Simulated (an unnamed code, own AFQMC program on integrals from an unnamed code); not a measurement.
# Ge2H2 (triplet): quantum Monte Carlo beside coupled cluster at angle Ge2–Ge1–H3 = 104.5°, cc-pVDZ, part 2 of 2

unnamed code, Gaussian basis, and an in-house AFQMC program on its integrals; all values are calculated; cc-pVDZ, frozen cores.

## 8. CCSD(T) on UHF

File in.yaml:

```yaml
crystal:
  periodic: [false, false, false]
  atoms:
    - {symbol: Ge, position_ang: [0.000000, -0.053659, 1.201982]}
    - {symbol: Ge, position_ang: [0.000000, 0.053749, -1.202285]}
    - {symbol: H, position_ang: [0.000000, 1.457920, 1.665790]}
    - {symbol: H, position_ang: [0.000000, -1.464447, -1.643947]}
basis:
  gaussian: {orbitals: cc-pVDZ}
magnetization: {spin_polarized: true, initial_magnetization: 2}
correlation: {method: ccsd_t, electrons: outside_noble_gas, hamiltonian_folder: ham}
```

Command:

```
$ dft run in.yaml --threads 1 --pin off --events-out ev --progress --plain --max-ram 1382MiB
```

The log of the run:

```text
Functional definition: HF
  name "HF"
  cite "Fock, Z. Phys. 61, 126 (1930) doi:10.1007/BF01340294"
  parent pbe
  exchange = exact_x
  correlation = 0
742 factors; integrals over basis functions are off by at most 1.1e-3 eV
mean field evaluation 1: about -112974.8510 eV, gradient 6.4e0 eV
mean field evaluation 2: about -112974.8546 eV, gradient 6.4e0 eV
mean field evaluation 4: about -112975.4752 eV, gradient 7.8e-1 eV
mean field evaluation 8: about -112975.4912 eV, gradient 7.2e-3 eV
mean field evaluation 16: about -112975.4826 eV, gradient 3.6e-1 eV
mean field evaluation 32: about -112974.5881 eV, gradient 3.6e0 eV
mean field evaluation 64: about -112973.4417 eV, gradient 4.3e-3 eV
mean field evaluation 96: about -112972.3204 eV, gradient 3.5e-3 eV
mean field evaluation 128: about -112973.4417 eV, gradient 9.2e-3 eV
mean field evaluation 160: about -112972.3204 eV, gradient 5.3e-3 eV
mean field -112975.49121107 eV, -4151.7727244686 hartree, gradient 1.5e-6 eV, S^2 2.044748; 8 other end points of the search recorded, 0 dependent functions left out
determinant -112975.49121107 eV, -4151.7727244686 hartree, with singles and doubles -112980.45023312 eV, -4151.9549651675 hartree
determinant -112973.68316852 eV, -4151.7062801303 hartree, with singles and doubles -112978.66623588 eV, -4151.8894044783 hartree
determinant -112973.44171167 eV, -4151.6974067547 hartree, with singles and doubles -112978.60982696 eV, -4151.8873314887 hartree
determinant -112972.64685577 eV, -4151.6681963394 hartree, with singles and doubles -112978.03512007 eV, -4151.8662113999 hartree
determinant -112972.32044561 eV, -4151.6562009871 hartree, with singles and doubles -112978.00685585 eV, -4151.8651727091 hartree
28 core orbitals not correlated: weight in the atoms' cores, before any rotation towards them, 1.000 or more for the frozen orbitals, at most 0.000 for the correlated occupied ones
reference -112975.49121107 eV, -4151.7727244686 hartree; 6, 4 occupied and 30, 32 virtual orbitals, 742 factors
second order -3.95042880 eV of doubles, -0.00000000 eV of singles
cycle   1  -4.95887683 eV  change    1.5e-4 eV  update   1.0e-3
cycle   2  -4.95893952 eV  change   -6.3e-5 eV  update   7.6e-4
cycle   3  -4.95885033 eV  change    8.9e-5 eV  update   2.6e-4
cycle   4  -4.95887388 eV  change   -2.4e-5 eV  update   1.3e-4
cycle   5  -4.95900114 eV  change   -1.3e-4 eV  update   5.6e-5
cycle   6  -4.95905472 eV  change   -5.4e-5 eV  update   3.5e-5
cycle   7  -4.95903403 eV  change    2.1e-5 eV  update   2.0e-5
cycle   8  -4.95901532 eV  change    1.9e-5 eV  update   6.1e-6
cycle   9  -4.95901394 eV  change    1.4e-6 eV  update   1.9e-6
perturbative correction -0.19086498 eV, -0.0070141585 hartree
Total energy: -112980.64108999 eV, -4151.9619790282 hartree
```

It took 9 s on 1 thread of Arm Neoverse V2, shared host.

From the report: ⟨S²⟩ of the determinant 2.045 (pure triplet: 2.00); correlation -5.1499 eV; T1 0.024; largest double amplitude 0.12.

This run also writes the integrals to the folder ham.

## 9. CCSDT(Q) on UHF

Edit in.yaml of step 8 so:

```diff
@@ -10,2 +10,2 @@
 magnetization: {spin_polarized: true, initial_magnetization: 2}
-correlation: {method: ccsd_t, electrons: outside_noble_gas, hamiltonian_folder: ham}
+correlation: {method: ccsdt_q, electrons: outside_noble_gas}
```

Launched as before.

The log of the run:

```text
Functional definition: HF
  name "HF"
  cite "Fock, Z. Phys. 61, 126 (1930) doi:10.1007/BF01340294"
  parent pbe
  exchange = exact_x
  correlation = 0
1287 factors; integrals over basis functions are off by at most 1.3e-7 eV
mean field evaluation 1: about -112974.8331 eV, gradient 6.3e0 eV
mean field evaluation 2: about -112974.8537 eV, gradient 6.4e0 eV
mean field evaluation 4: about -112975.4756 eV, gradient 7.8e-1 eV
mean field evaluation 8: about -112975.4913 eV, gradient 1.7e-3 eV
mean field evaluation 16: about -112975.4509 eV, gradient 7.8e-1 eV
mean field evaluation 32: about -112975.4850 eV, gradient 2.1e-1 eV
mean field evaluation 64: about -112973.6833 eV, gradient 1.3e-3 eV
mean field evaluation 96: about -112972.6470 eV, gradient 7.7e-3 eV
mean field evaluation 128: about -112973.6716 eV, gradient 7.1e-1 eV
mean field evaluation 160: about -112972.5246 eV, gradient 2.5e0 eV
mean field evaluation 192: about -112973.6581 eV, gradient 8.3e-2 eV
mean field -112975.49133828 eV, -4151.7727291433 hartree, gradient 2.1e-6 eV, S^2 2.044748; 8 other end points of the search recorded, 0 dependent functions left out
determinant -112975.49133828 eV, -4151.7727291433 hartree, with singles and doubles -112980.45036043 eV, -4151.9549698460 hartree
determinant -112973.68330103 eV, -4151.7062850000 hartree, with singles and doubles -112978.66636855 eV, -4151.8894093537 hartree
determinant -112973.44182954 eV, -4151.6974110865 hartree, with singles and doubles -112978.60994453 eV, -4151.8873358091 hartree
determinant -112972.64697876 eV, -4151.6682008591 hartree, with singles and doubles -112978.03507849 eV, -4151.8662098719 hartree
determinant -112972.32056727 eV, -4151.6562054580 hartree, with singles and doubles -112978.00694890 eV, -4151.8651761287 hartree
28 core orbitals not correlated: weight in the atoms' cores, before any rotation towards them, 1.000 or more for the frozen orbitals, at most 0.000 for the correlated occupied ones
reference -112975.49133828 eV, -4151.7727291433 hartree; 6, 4 occupied and 30, 32 virtual orbitals, 1287 factors
second order -3.95045209 eV of doubles, -0.00000000 eV of singles
cycle   1  -4.63121225 eV  change   -6.8e-1 eV  update   9.2e-2
cycle   2  -5.07427714 eV  change   -4.4e-1 eV  update   4.6e-2
cycle   3  -5.18789446 eV  change   -1.1e-1 eV  update   2.3e-2
cycle   4  -5.18736375 eV  change    5.3e-4 eV  update   1.1e-2
cycle   5  -5.19483568 eV  change   -7.5e-3 eV  update   5.1e-3
cycle   6  -5.19416352 eV  change    6.7e-4 eV  update   2.8e-3
cycle   7  -5.19413935 eV  change    2.4e-5 eV  update   1.1e-3
cycle   8  -5.19527380 eV  change   -1.1e-3 eV  update   5.4e-4
cycle   9  -5.19513787 eV  change    1.4e-4 eV  update   2.5e-4
cycle  10  -5.19486956 eV  change    2.7e-4 eV  update   1.3e-4
cycle  11  -5.19492654 eV  change   -5.7e-5 eV  update   7.0e-5
cycle  12  -5.19497487 eV  change   -4.8e-5 eV  update   4.4e-5
cycle  13  -5.19501624 eV  change   -4.1e-5 eV  update   2.3e-5
cycle  14  -5.19500171 eV  change    1.5e-5 eV  update   1.3e-5
cycle  15  -5.19498645 eV  change    1.5e-5 eV  update   6.5e-6
cycle  16  -5.19498806 eV  change   -1.6e-6 eV  update   2.9e-6
cycle  17  -5.19499057 eV  change   -2.5e-6 eV  update   1.5e-6
cycle  18  -5.19499209 eV  change   -1.5e-6 eV  update   6.6e-7
cycle  19  -5.19499287 eV  change   -7.8e-7 eV  update   3.3e-7
perturbative correction -0.01277417 eV, -0.0004694422 hartree
Total energy: -112980.69910532 eV, -4151.9641110522 hartree
```

Wall time 23 s (1 thread of Arm Neoverse V2, shared host); peak memory 0.32 GiB.

From the report: ⟨S²⟩ of the determinant 2.045 (pure triplet: 2.00); correlation -5.2078 eV; T1 0.026; largest double amplitude 0.16.

## 10. Phaseless AFQMC, CISD trial on UHF

It reads the integrals that the CCSD(T) run on this determinant wrote.

Command:

```
$ afqmc ham --method phaseless --trial cisd --walkers 60 --populations 1 --least-time 40 --time-step 0.005 --steps-per-block 50 --equilibration-blocks 28 --max-blocks 300 --target-error 0.00038 --factor-cut 1e-05 --start spin_pure --seed 6227 --release-times 0.24,0.51,0.99,1.62,2.4 --release-step 0.03 --release-every 4 --taylor-order 6
```

The log of the run:

```text
orbitals 36  electrons 6 4  factors 296 of 742
reference energy -4151.77272447 Eh
CCSD correlation -0.18224034 Eh in 13 cycles, weight of the determinant in the CISD state 0.8560
energy of the start -4151.953447 Eh
 block  time / (1/Eh)  mean weight  energy / Eh
     1     0.250  1.0010  -4151.951522
     2     0.500  0.9997  -4151.952054
     3     0.750  0.9982  -4151.953462
     4     1.000  1.0007  -4151.954836
     5     1.250  1.0003  -4151.956185
     6     1.500  1.0013  -4151.956912
     7     1.750  0.9981  -4151.955925
     8     2.000  1.0000  -4151.956400
     9     2.250  1.0010  -4151.957630
    10     2.500  1.0006  -4151.961543
    11     2.750  1.0006  -4151.960073
    16     4.000  0.9995  -4151.961197
    21     5.250  0.9993  -4151.960699
    26     6.500  1.0010  -4151.964038
    31     7.750  1.0016  -4151.965139
    36     9.000  0.9999  -4151.964195
    41    10.250  1.0001  -4151.963314
    46    11.500  0.9997  -4151.963761
    51    12.750  0.9987  -4151.967668
    56    14.000  1.0021  -4151.961101
    61    15.250  1.0012  -4151.961891
    66    16.500  1.0007  -4151.966924
    71    17.750  0.9998  -4151.959453
    76    19.000  1.0012  -4151.964475
    81    20.250  1.0001  -4151.962353
    86    21.500  0.9988  -4151.964847
    91    22.750  1.0004  -4151.969685
    96    24.000  0.9991  -4151.961997
   101    25.250  1.0016  -4151.959969
   106    26.500  1.0006  -4151.961691
   111    27.750  1.0005  -4151.960878
   116    29.000  1.0000  -4151.958890
   121    30.250  1.0003  -4151.956561
   126    31.500  0.9996  -4151.962660
   131    32.750  1.0001  -4151.968231
   136    34.000  1.0010  -4151.967372
   141    35.250  1.0007  -4151.962998
   146    36.500  1.0000  -4151.957182
   151    37.750  0.9987  -4151.959397
   156    39.000  0.9999  -4151.975461
   161    40.250  0.9986  -4151.963935
   166    41.500  0.9975  -4151.957729
   171    42.750  1.0003  -4151.960345
   176    44.000  1.0017  -4151.966015
   181    45.250  1.0000  -4151.962834
   186    46.500  0.9990  -4151.958108
   191    47.750  1.0010  -4151.960054
   196    49.000  1.0008  -4151.961027
   201    50.250  1.0004  -4151.962018
   206    51.500  0.9994  -4151.965375
   211    52.750  1.0016  -4151.965782
   216    54.000  1.0000  -4151.959048
   221    55.250  1.0012  -4151.962469
   226    56.500  0.9997  -4151.961834
blocks merged  error / Eh  count
     1  0.000231  200
     2  0.000288  100
     4  0.000353  50
     8  0.000367  25
    16  0.000381  12
released: time / (1/Eh)  energy / Eh  error  mean overlap
  0.24  -4151.962748  0.000438  1.0065
  0.51  -4151.963066  0.000490  1.0096
  0.99  -4151.963405  0.000361  1.0167
  1.62  -4151.963717  0.000399  1.0140
  2.40  -4151.964632  0.000420  0.9790
energy -4151.962703 +/- 0.000367 Eh
```

Energy -112980.6608 ± 0.0100 eV. Caveats: constraint bias not in the error.

## 11. AFQMC on the ladder

On the UHF determinant, counted from CCSDT(Q) (a yardstick, not exact):

| level | energy (eV) | from CCSDT(Q) (kcal/mol) | statistical error (kcal/mol) |
| --- | --- | --- | --- |
| HF | -112975.4912 | +120.10 |  |
| MP2 | -112979.4416 | +29.00 |  |
| CCSD | -112980.4502 | +5.74 |  |
| CCSD(T) | -112980.6411 | +1.34 |  |
| CCSDT(Q) | -112980.6991 | 0.00 |  |
| Phaseless AFQMC, CISD trial, step 0.005, 60 walkers | -112980.6608 | +0.88 | 0.23 |

The functionals' totals stand on their own zeros and serve differences with other points: PBE -113048.185 eV; r2SCAN -113064.656 eV; PBE0 -113051.024 eV; B3LYP -113067.958 eV; wB97M-V -113058.757 eV; B2PLYP -113042.422 eV.

## 12. Outcome

This closing draws on all 2 parts.

| quantity | value |
| --- | --- |
| CCSD(T) on UHF from CCSDT(Q) | +1.34 kcal/mol |
| Phaseless AFQMC, CISD trial on UHF from CCSDT(Q) | +0.88 ± 0.23 kcal/mol |

What this shows: On UHF the phaseless walk with the CISD trial lies +0.88 kcal/mol from CCSDT(Q), 4 times its error bar. Error bars are statistical and leave out the constraint, the time step and what remains of the start.
